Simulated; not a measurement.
# Al: a line through a two-coordinate scan, part 2 of 2

How does the energy of Al (P6_3/mmc, No. 194; 4 atoms in the cell) vary with lattice constant c, at lattice constant a (and b) = 2.832 Å?

DFT PBE+D3(BJ), scalar-relativistic, plane waves, PAW.

**11. Grid point (2.832 Å, 9.774 Å)**

input.yaml

```yaml
crystal:
  lattice:
    - [2.8317, 0.0, 0.0]
    - [-1.41585, 2.4523241359, 0.0]
    - [0.0, 0.0, 9.7741]
  atoms:
    - { symbol: Al, position: [0.0, 0.0, 0.0] }
    - { symbol: Al, position: [0.3333333333, 0.6666666667, 0.25] }
    - { symbol: Al, position: [0.0, 0.0, 0.5] }
    - { symbol: Al, position: [0.6666666667, 0.3333333333, 0.75] }
basis:
  ecutwfc: 420
kpoints:
  mp_grid: { grid: [18, 18, 4] }
hamiltonian:
  xc: pbe
  dispersion: d3bj
scf:
  occupations: { method: gaussian, width: 0.15 }
output:
  forces: true
  stress: true
  eigenvalues: true
```

The run is started by

```sh
dft run input.yaml --threads 2 --pin off --max-ram 4096MiB --backend cpu --events-out ev --progress --plain --runs-dir out
```

Standard output (excerpt; [...] marks lines left out):

```text
Warning: RAYON_NUM_THREADS=2 ignored (pool sized by the plan → 2); use --threads N
[...]
Pseudopotentials: kind: paw
Pseudopotential: Al, paw, valence charge 3, recommended cutoff 420 eV (normal), Al.paw
Functional definition: PBE
[...]
Crystal: 4 atoms, lattice volume = 67.874 Å³
Basis set: ecut = 420 eV, 1329 PW (Γ), exchange–correlation on 40×40×144 points (8 copies of the dense FFT grid, shifted against one another)
Bands: 10, of which v1, the nominal top of the filled ones, is band 6 counted from 1 (5 counted from 0)
Symmetry: 24 space group operations
Space group: P63/mmc (ITA 194), of the structure as read, at distance tolerance 4.1e-5 Å
k-points: 111 of 1296
[...]
SCF iter   1: F=—  HF=-2151.250669 eV  |F-HF|=—  |Δ(HF+E_count)|=         —  Δρ=1.01e-3  dr2=6.18e-4  ethr=1.77e-3  ⟨swp⟩=7.0  Hψ=9256  notcnv=0
[...]
SCF iter   6: F=-2151.250823 eV  HF=-2151.250823 eV  |F-HF|=3.66e-9  |Δ(HF+E_count)|=   1.09e-7  Δρ=3.43e-6  dr2=1.01e-8  ethr=8.33e-10  ⟨swp⟩=3.5  Hψ=4631  notcnv=0
[...]
SCF converged after 6 iterations
Free energy (F): -2151.250823 eV
[...]
E sigma→0 (E₀):  -2151.241697 eV
Entropy (-TS):   -0.018251 eV (-4.563 meV/atom)
Fermi energy:    7.641138 eV
[...]
--- Forces (eV/Å), atoms counted from 1 ---
  atom   1  Al     0.00000000    -0.00000000     0.00000000
  atom   2  Al    -0.00000000    -0.00000000    -0.00000000
  atom   3  Al     0.00000000     0.00000000    -0.00000000
  atom   4  Al     0.00000000     0.00000000     0.00000000
[...]
--- Stress (GPa, compression-positive) ---
       -3.711342      -0.000000       0.000000
       -0.000000      -3.711342      -0.000000
        0.000000      -0.000000      -6.547781
  P = ⅓ Tr σ = -4.6568 GPa (-46.568 kbar)
--- Band table (eV; the first three rows and the last of 111) ---
  k-point 0: bands = ["-3.2836", "-1.7482", "-1.7409", "2.6509", "2.9185", "10.0511", "10.0578", "18.7884", "18.9298", "18.9298"]
[...]
```

It took 1.3 s on 2 threads of Intel Xeon 6975P-C (Granite Rapids), shared host; peak memory 0.39 GiB.

That is 23 meV/atom from the zero.

**12. Grid point (2.832 Å, 10.040 Å)**

input.yaml, as its differences from that of step 11:

```diff
@@ -4,3 +4,3 @@
     - [-1.41585, 2.4523241359, 0.0]
-    - [0.0, 0.0, 9.7741]
+    - [0.0, 0.0, 10.0403]
   atoms:
```

The run is started by

```sh
dft run input.yaml --threads 2 --pin off --max-ram 4096MiB --backend cpu --events-out ev --progress --plain --runs-dir out
```

Standard output (excerpt; [...] marks lines left out):

```text
[...]
SCF converged after 6 iterations
Free energy (F): -2151.158615 eV
[...]
E sigma→0 (E₀):  -2151.149774 eV
Entropy (-TS):   -0.017682 eV (-4.420 meV/atom)
Fermi energy:    7.375784 eV
[...]
--- Forces (eV/Å), atoms counted from 1 ---
  atom   1  Al    -0.00000000    -0.00000000     0.00000000
  atom   2  Al     0.00000000     0.00000000     0.00000000
  atom   3  Al    -0.00000000     0.00000000    -0.00000000
  atom   4  Al     0.00000000    -0.00000000     0.00000000
[...]
--- Stress (GPa, compression-positive) ---
       -4.295916       0.000000       0.000000
       -0.000000      -4.295916       0.000000
        0.000000       0.000000      -9.171300
  P = ⅓ Tr σ = -5.9210 GPa (-59.210 kbar)
--- Band table (eV; the first three rows and the last of 111) ---
  k-point 0: bands = ["-3.3770", "-1.9245", "-1.9161", "2.1136", "2.6520", "9.3003", "9.3054", "17.8728", "18.5715", "18.8499"]
[...]
```

It took 1.1 s on 2 threads of Intel Xeon 6975P-C (Granite Rapids), shared host; peak memory 0.41 GiB.

On the map this point reads 46 meV/atom.

**13. Grid point (2.832 Å, 10.573 Å)**

input.yaml, as its differences from that of step 12:

```diff
@@ -4,3 +4,3 @@
     - [-1.41585, 2.4523241359, 0.0]
-    - [0.0, 0.0, 10.0403]
+    - [0.0, 0.0, 10.5726]
   atoms:
```

The run is started by

```sh
dft run input.yaml --threads 2 --pin off --max-ram 4096MiB --backend cpu --events-out ev --progress --plain --runs-dir out
```

Standard output (excerpt; [...] marks lines left out):

```text
[...]
SCF converged after 6 iterations
Free energy (F): -2150.928018 eV
[...]
E sigma→0 (E₀):  -2150.918249 eV
Entropy (-TS):   -0.019537 eV (-4.884 meV/atom)
Fermi energy:    6.822988 eV
[...]
--- Forces (eV/Å), atoms counted from 1 ---
  atom   1  Al     0.00000000    -0.00000000    -0.00000000
  atom   2  Al    -0.00000000    -0.00000000     0.00000000
  atom   3  Al     0.00000000     0.00000000     0.00000000
  atom   4  Al    -0.00000000     0.00000000     0.00000000
[...]
--- Stress (GPa, compression-positive) ---
       -5.997567      -0.000000      -0.000000
       -0.000000      -5.997567       0.000000
       -0.000000       0.000000     -10.799356
  P = ⅓ Tr σ = -7.5982 GPa (-75.982 kbar)
--- Band table (eV; the first three rows and the last of 111) ---
  k-point 0: bands = ["-3.5549", "-2.2525", "-2.2455", "1.1311", "2.1945", "7.9617", "7.9655", "16.1534", "16.1638", "18.6847"]
[...]
```

Wall time 1.6 s (2 threads of Intel Xeon 6975P-C (Granite Rapids), shared host); peak memory 0.41 GiB.

Energy on the map's scale: 103 meV/atom.

**14. What came out**

What follows sums up all 2 parts.

| lattice constant c (Å) | step | energy (meV/atom) | slope (meV/atom per Å) | pressure (GPa) |
| --- | --- | --- | --- | --- |
| 7.911 | 3 | 215 | −405 | 20.7 |
| 8.177 | 4 | 123 | −294 | 14.3 |
| 8.443 | 5 | 59 | −187 | 9.1 |
| 8.710 | 7 | 23 | −93 | 4.9 |
| 8.976 | 8 | 5 | −39 | 1.6 |
| 9.242 | 9 | 0.8 | 5 | −1.0 |
| 9.508 | 10 | 7 | 45 | −3.1 |
| 9.774 | 11 | 23 | 71 | −4.7 |
| 10.040 | 12 | 46 | 99 | −5.9 |
| 10.306 | – | 74 | 108 | −6.9 |
| 10.573 | 13 | 103 | 117 | −7.6 |

Energies count from the relaxed crystal. Rows without a step come from runs not printed here or follow by symmetry. Slopes come from the forces (and the stress, where the cell changes), not from differences of energies.

| run | outcome |
| --- | --- |
| step 6, run with dr2_threshold 1.0e-11 (against step 5) | 0.0 meV/atom |

What this shows: Along the line the energy is lowest at 9.242 Å, 0.8 meV/atom from the zero. A fit to energies and slopes at the lowest point and its two neighbours puts the minimum at 9.2085 Å, with a curvature of about 160 meV/atom per Å². The highest point computed, at 7.911 Å, lies 215 meV/atom above the lowest. This is one cut through a surface in two coordinates; the map's lowest point lies off it.
